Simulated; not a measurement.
**C₂H₅BOSi: one molecule under many settings**

How do the results and run time of C₂H₅BOSi respond when the settings are drawn wide?

Program: an electronic-structure code, Gaussian basis. Level of theory: the settings change from run to run. These are calculated values, not measurements.

## (1) The geometry

An earlier PBE0-D4 in a triple-zeta def2 set relaxation fixed the geometry.

10 atoms, charge 0, spin multiplicity 1.

Atoms are counted from 1 here; the program's logs count them from 0.

Bond lengths: B1–C2 1.515 Å, B1–H6 1.196 Å, B1–H7 1.196 Å, C2–C3 1.319 Å, C2–Si4 1.863 Å, C3–O5 1.148 Å, Si4–H8 1.484 Å, Si4–H9 1.486 Å, Si4–H10 1.484 Å. Angles: C2–B1–H6 119.0°, C2–B1–H7 120.7°, H6–B1–H7 120.2°, B1–C2–C3 115.9°, B1–C2–Si4 123.6°, C3–C2–Si4 120.4°, C2–C3–O5 179.8°, C2–Si4–H8 109.5°, C2–Si4–H9 109.8°, C2–Si4–H10 109.5°, H8–Si4–H9 109.5°, H8–Si4–H10 109.1°, H9–Si4–H10 109.5°.

Coordinates:

```xyz
10
C2H5BOSi
B    -1.0809    0.5702   -1.1006
C     0.1333    0.3167   -0.2301
C     1.1622    1.1187   -0.4281
Si    0.2195   -1.0299    1.0539
O     2.0551    1.8183   -0.6028
H    -2.0457   -0.1243   -0.9676
H    -1.0796    1.4502   -1.9099
H    -0.8518   -0.8238    2.0595
H     1.5441   -0.9984    1.7267
H     0.0267   -2.3488    0.4020
```

## (2) HSE06/6-31G*

Options: atoms shaken by 0.03 Å, D3(BJ) with three-body dispersion.

in.yaml

```yaml
crystal:
  periodic: [false, false, false]
  atoms:
    - {symbol: B, position_ang: [-1.097692, 0.563279, -1.078114]}
    - {symbol: C, position_ang: [0.123708, 0.356138, -0.186481]}
    - {symbol: C, position_ang: [1.133158, 1.110715, -0.429681]}
    - {symbol: Si, position_ang: [0.262818, -1.001907, 1.018722]}
    - {symbol: O, position_ang: [2.035550, 1.823330, -0.617977]}
    - {symbol: H, position_ang: [-2.012099, -0.107054, -0.974363]}
    - {symbol: H, position_ang: [-1.119512, 1.479339, -1.890671]}
    - {symbol: H, position_ang: [-0.834188, -0.830162, 2.022606]}
    - {symbol: H, position_ang: [1.562514, -0.978812, 1.740401]}
    - {symbol: H, position_ang: [0.046588, -2.322172, 0.351809]}
basis:
  gaussian: {orbitals: "6-31G*"}
hamiltonian: {xc: {name: HSE06}, dispersion: d3bjatm}
output: {forces: true}
```

Launch:

```console
$ dft run in.yaml --threads 2 --pin off --events-out ev --progress --plain --max-ram 4352MiB
```

The log of the run, cut to the lines that bear on the results:

```text
Functional definition: HSE06
  name "HSE06"
  cite "Heyd, Scuseria & Ernzerhof, J. Chem. Phys. 118, 8207 (2003) doi:10.1063/1.1564060"
  cite "Krukau, Vydrov, Izmaylov & Scuseria, J. Chem. Phys. 125, 224106 (2006) doi:10.1063/1.2404663"
  cite "Heyd & Scuseria, J. Chem. Phys. 120, 7274 (2004) doi:10.1063/1.1668634"
  cite "Ernzerhof & Perdew, J. Chem. Phys. 109, 3313 (1998) doi:10.1063/1.476928"
  cite "Perdew, Burke & Ernzerhof, Phys. Rev. Lett. 77, 3865 (1996) doi:10.1103/PhysRevLett.77.3865"
  parent pbe
[...]
  # The whole range is PBE's own exchange, as in plane waves. The composition of these papers is wPBEh.
[...]
878 factors; integrals over basis functions are off by at most 1.0e-3 eV
114 factors; integrals over basis functions are off by at most 3.7e-7 eV
[...]
mean field -12745.33930221 eV, -468.3825802551 hartree, gradient 2.8e-5 eV, S^2 0.000000; 0 other end points of the search recorded, 0 dependent functions left out
[...]
reference -12745.33933449 eV, -468.3825814413 hartree; 22, 22 occupied and 67, 67 virtual orbitals, 878 factors
Total energy: -12745.49207277 eV, -468.3881944694 hartree
Atom 0 at    -1.097692     0.563279    -1.078114 Å, force     1.177657     1.568946    -0.488870 eV/Å
Atom 1 at     0.123708     0.356138    -0.186481 Å, force    -1.850639    -1.086893    -0.354542 eV/Å
Atom 2 at     1.133158     1.110715    -0.429681 Å, force     2.370711     2.170746    -0.447492 eV/Å
Atom 3 at     0.262818    -1.001907     1.018722 Å, force    -0.517802    -0.795742     0.830412 eV/Å
Atom 4 at     2.035550     1.823330    -0.617977 Å, force    -0.337637    -0.385861    -0.005823 eV/Å
Atom 5 at    -2.012099    -0.107054    -0.974363 Å, force    -1.280081    -1.047669     0.195334 eV/Å
Atom 6 at    -1.119512     1.479339    -1.890671 Å, force     0.083142    -0.460932     0.362457 eV/Å
Atom 7 at    -0.834188    -0.830162     2.022606 Å, force     0.139094    -0.063791    -0.042986 eV/Å
Atom 8 at     1.562514    -0.978812     1.740401 Å, force     0.077614    -0.001074    -0.088329 eV/Å
Atom 9 at     0.046588    -2.322172     0.351809 Å, force     0.137943     0.102270     0.039838 eV/Å
Dipole moment:     0.018175    -0.133868     0.078764 e Å
```

Run time: 1.6 s. Hardware: 2 threads of INTEL XEON PLATINUM 8581C at 2.30GHz, shared host.

Largest force 3.245 eV/Å, dipole 0.75 D.

## (3) wB97/aug-pcseg-2

Set apart from the defaults: atoms shaken by 0.03 Å.

in.yaml

```yaml
crystal:
  periodic: [false, false, false]
  atoms:
    - {symbol: B, position_ang: [-1.049300, 0.605525, -1.079879]}
    - {symbol: C, position_ang: [0.112903, 0.327858, -0.291397]}
    - {symbol: C, position_ang: [1.136372, 1.086830, -0.432092]}
    - {symbol: Si, position_ang: [0.174272, -1.089901, 1.033084]}
    - {symbol: O, position_ang: [2.107263, 1.819023, -0.577665]}
    - {symbol: H, position_ang: [-2.027720, -0.076645, -0.947621]}
    - {symbol: H, position_ang: [-1.005164, 1.430546, -1.944823]}
    - {symbol: H, position_ang: [-0.854544, -0.834652, 2.013889]}
    - {symbol: H, position_ang: [1.605927, -0.981229, 1.752323]}
    - {symbol: H, position_ang: [0.017576, -2.327717, 0.361333]}
basis:
  gaussian: {orbitals: aug-pcseg-2}
hamiltonian: {xc: {name: wB97}}
output: {forces: true}
```

Launched as before.

The log of the run, cut to the lines that bear on the results:

```text
Functional definition: wB97
  name "wB97"
  cite "Chai & Head-Gordon, J. Chem. Phys. 128, 084106 (2008) doi:10.1063/1.2834918"
  cite "Becke, J. Chem. Phys. 107, 8554 (1997) doi:10.1063/1.475007"
[...]
  # The coefficients of nought are those of the uniform gas.
[...]
      + integral(e_c_pw_opposite_spin*poly(b97_u_opposite, 1, cos1, cos2, cos3, cos4))
1434 factors; their error is unknown
828 factors; integrals over basis functions are off by at most 3.4e-5 eV
[...]
mean field -12755.96680558 eV, -468.7731338001 hartree, gradient 3.3e-5 eV, S^2 0.000000; 0 other end points of the search recorded, 0 dependent functions left out
[...]
reference -12755.96678592 eV, -468.7731330777 hartree; 22, 22 occupied and 327, 327 virtual orbitals, 1434 factors
Total energy: -12755.96678592 eV, -468.7731330777 hartree
Atom 0 at    -1.049300     0.605525    -1.079879 Å, force    -2.370426     0.265883    -2.036235 eV/Å
Atom 1 at     0.112903     0.327858    -0.291397 Å, force     0.935374    -2.527980     2.914474 eV/Å
Atom 2 at     1.136372     1.086830    -0.432092 Å, force     6.639580     4.955128    -1.042177 eV/Å
Atom 3 at     0.174272    -1.089901     1.033084 Å, force     2.306653     2.173461     0.204827 eV/Å
Atom 4 at     2.107263     1.819023    -0.577665 Å, force    -4.965281    -3.775615     0.784918 eV/Å
Atom 5 at    -2.027720    -0.076645    -0.947621 Å, force    -0.096386     0.134596     0.018019 eV/Å
Atom 6 at    -1.005164     1.430546    -1.944823 Å, force    -0.187617     0.137171     0.064383 eV/Å
Atom 7 at    -0.854544    -0.834652     2.013889 Å, force    -0.527258     0.014536     0.395057 eV/Å
Atom 8 at     1.605927    -0.981229     1.752323 Å, force    -1.570104    -0.250241    -0.790893 eV/Å
Atom 9 at     0.017576    -2.327717     0.361333 Å, force    -0.164533    -1.126939    -0.512375 eV/Å
Dipole moment:    -0.123452    -0.299031     0.201908 e Å
```

Run time: 16 s. Hardware: 2 threads of INTEL XEON PLATINUM 8581C at 2.30GHz, shared host; peak memory 1.2 GiB.

Largest force 8.350 eV/Å, dipole 1.83 D.

## (4) r2SCAN/cc-pVTZ

Options: atoms shaken by 0.03 Å, D3(BJ) dispersion.

in.yaml

```yaml
crystal:
  periodic: [false, false, false]
  atoms:
    - {symbol: B, position_ang: [-1.095816, 0.552497, -1.080659]}
    - {symbol: C, position_ang: [0.126553, 0.367213, -0.213378]}
    - {symbol: C, position_ang: [1.149381, 1.171010, -0.413035]}
    - {symbol: Si, position_ang: [0.201884, -1.067317, 1.059624]}
    - {symbol: O, position_ang: [2.074304, 1.833148, -0.594462]}
    - {symbol: H, position_ang: [-2.052267, -0.087978, -1.000928]}
    - {symbol: H, position_ang: [-1.047891, 1.448481, -1.911616]}
    - {symbol: H, position_ang: [-0.851742, -0.814828, 2.065469]}
    - {symbol: H, position_ang: [1.573098, -0.937872, 1.750136]}
    - {symbol: H, position_ang: [0.009115, -2.349559, 0.441727]}
basis:
  gaussian: {orbitals: cc-pVTZ}
hamiltonian: {xc: {name: r2SCAN}, dispersion: d3bj}
output: {forces: true}
```

Same command.

The log of the run, cut to the lines that bear on the results:

```text
Warning: the engine holds no damping parameters fitted to this dispersion correction and functional, so the run takes those fitted to r2scan beside the three-body term, which d3bj leaves out (hamiltonian.dispersion, under Limitations)
Functional definition: r2SCAN
  name "r2SCAN"
  cite "Furness, Kaplan, Ning, Perdew & Sun, J. Phys. Chem. Lett. 11, 8208 (2020) doi:10.1021/acs.jpclett.0c02405"
  cite "Furness, Kaplan, Ning, Perdew & Sun, J. Phys. Chem. Lett. 11, 9248 (2020) doi:10.1021/acs.jpclett.0c03077"
  parent r2scan
[...]
1282 factors; their error is unknown
[...]
mean field -12754.12647429 eV, -468.7055028728 hartree, gradient 7.7e-6 eV, S^2 0.000000; 0 other end points of the search recorded, 0 dependent functions left out
[...]
reference -12754.12648677 eV, -468.7055033312 hartree; 22, 22 occupied and 202, 202 virtual orbitals, 1282 factors
Total energy: -12754.18796822 eV, -468.7077627329 hartree
Atom 0 at    -1.095816     0.552497    -1.080659 Å, force     0.914226     1.479607    -0.798442 eV/Å
Atom 1 at     0.126553     0.367213    -0.213378 Å, force    -0.388932    -0.935719     0.483359 eV/Å
Atom 2 at     1.149381     1.171010    -0.413035 Å, force     0.054843    -0.479637     0.032217 eV/Å
Atom 3 at     0.201884    -1.067317     1.059624 Å, force     1.088198     1.915231     0.480209 eV/Å
Atom 4 at     2.074304     1.833148    -0.594462 Å, force     0.129064     0.323960    -0.003678 eV/Å
Atom 5 at    -2.052267    -0.087978    -1.000928 Å, force    -0.717493    -0.715650     0.222805 eV/Å
Atom 6 at    -1.047891     1.448481    -1.911616 Å, force    -0.168507    -0.418705     0.337841 eV/Å
Atom 7 at    -0.851742    -0.814828     2.065469 Å, force    -0.111916    -0.081959     0.062880 eV/Å
Atom 8 at     1.573098    -0.937872     1.750136 Å, force    -0.732787    -0.306316    -0.348002 eV/Å
Atom 9 at     0.009115    -2.349559     0.441727 Å, force    -0.066697    -0.780812    -0.469188 eV/Å
Dipole moment:     0.020983    -0.198808     0.144173 e Å
```

Wall time 3.5 s (2 threads of INTEL XEON PLATINUM 8581C at 2.30GHz, shared host); peak memory 0.3 GiB.

Largest force 2.255 eV/Å, dipole 1.18 D.

## (5) wPBEh/def2-SVPD

Options: unrestricted orbitals, atoms shaken by 0.08 Å, a point charge of 2.00 e beside it, relativity set to scalar.

in.yaml

```yaml
crystal:
  periodic: [false, false, false]
  atoms:
    - {symbol: B, position_ang: [-1.075504, 0.450773, -1.017850]}
    - {symbol: C, position_ang: [0.040634, 0.317192, -0.036295]}
    - {symbol: C, position_ang: [1.084123, 1.035012, -0.510848]}
    - {symbol: Si, position_ang: [0.175415, -0.994354, 0.979367]}
    - {symbol: O, position_ang: [2.079524, 1.918118, -0.537183]}
    - {symbol: H, position_ang: [-2.056404, -0.196476, -0.951591]}
    - {symbol: H, position_ang: [-1.232028, 1.507262, -1.934597]}
    - {symbol: H, position_ang: [-0.825512, -0.780368, 1.986006]}
    - {symbol: H, position_ang: [1.556098, -0.896350, 1.646944]}
    - {symbol: H, position_ang: [0.084460, -2.441919, 0.547227]}
basis:
  gaussian: {orbitals: def2-SVPD, point_charges: [{charge: 2.00, position_ang: [5.630, -0.882, -0.597]}]}
magnetization: {spin_polarized: true, initial_magnetization: 0}
hamiltonian: {xc: {name: wPBEh}, pseudopotentials: {relativity: scalar}}
output: {forces: true}
```

Launched as before.

The log of the run, cut to the lines that bear on the results:

```text
Functional definition: wPBEh
  name "wPBEh"
  cite "Heyd, Scuseria & Ernzerhof, J. Chem. Phys. 118, 8207 (2003) doi:10.1063/1.1564060"
  cite "Krukau, Vydrov, Izmaylov & Scuseria, J. Chem. Phys. 125, 224106 (2006) doi:10.1063/1.2404663"
  cite "Heyd & Scuseria, J. Chem. Phys. 120, 7274 (2004) doi:10.1063/1.1668634"
  cite "Ernzerhof & Perdew, J. Chem. Phys. 109, 3313 (1998) doi:10.1063/1.476928"
  cite "Perdew, Burke & Ernzerhof, Phys. Rev. Lett. 77, 3865 (1996) doi:10.1103/PhysRevLett.77.3865"
  parent pbe
[...]
1247 factors; their error is unknown
173 factors; integrals over basis functions are off by at most 5.7e-7 eV
[...]
mean field -12756.19568829 eV, -468.7815450846 hartree, gradient 3.9e-5 eV, S^2 0.000000; 0 other end points of the search recorded, 0 dependent functions left out
[...]
Relativity: scalar
Atom 0 at    -1.075504     0.450773    -1.017850 Å, force    -2.251266     3.417434    -2.916589 eV/Å
Atom 1 at     0.040634     0.317192    -0.036295 Å, force     2.815312     4.757544    -5.251583 eV/Å
Atom 2 at     1.084123     1.035012    -0.510848 Å, force     5.599809     6.293412     2.216428 eV/Å
Atom 3 at     0.175415    -0.994354     0.979367 Å, force     1.533995    -5.076446     4.353439 eV/Å
Atom 4 at     2.079524     1.918118    -0.537183 Å, force    -7.039862    -7.086996    -0.609383 eV/Å
Atom 5 at    -2.056404    -0.196476    -0.951591 Å, force    -0.331296    -0.692169     0.124726 eV/Å
Atom 6 at    -1.232028     1.507262    -1.934597 Å, force     0.841562    -2.271426     1.820664 eV/Å
Atom 7 at    -0.825512    -0.780368     1.986006 Å, force    -0.724506     0.011629     0.852017 eV/Å
Atom 8 at     1.556098    -0.896350     1.646944 Å, force    -0.222234    -0.078444    -0.208105 eV/Å
Atom 9 at     0.084460    -2.441919     0.547227 Å, force    -0.021482     0.525594    -0.442724 eV/Å
Dipole moment:    -0.856564    -0.279795     0.024174 e Å
```

Run time: 4.1 s. Hardware: 2 threads of INTEL XEON PLATINUM 8581C at 2.30GHz, shared host; peak memory 0.47 GiB.

Largest force 10.008 eV/Å, dipole 4.33 D, ⟨S²⟩ 0.000.

[end of part 1 of 2]

Hardware used for the timed runs behind this: 2 threads of Intel Xeon Platinum 8581C. The machines were shared, and the program was a development build.
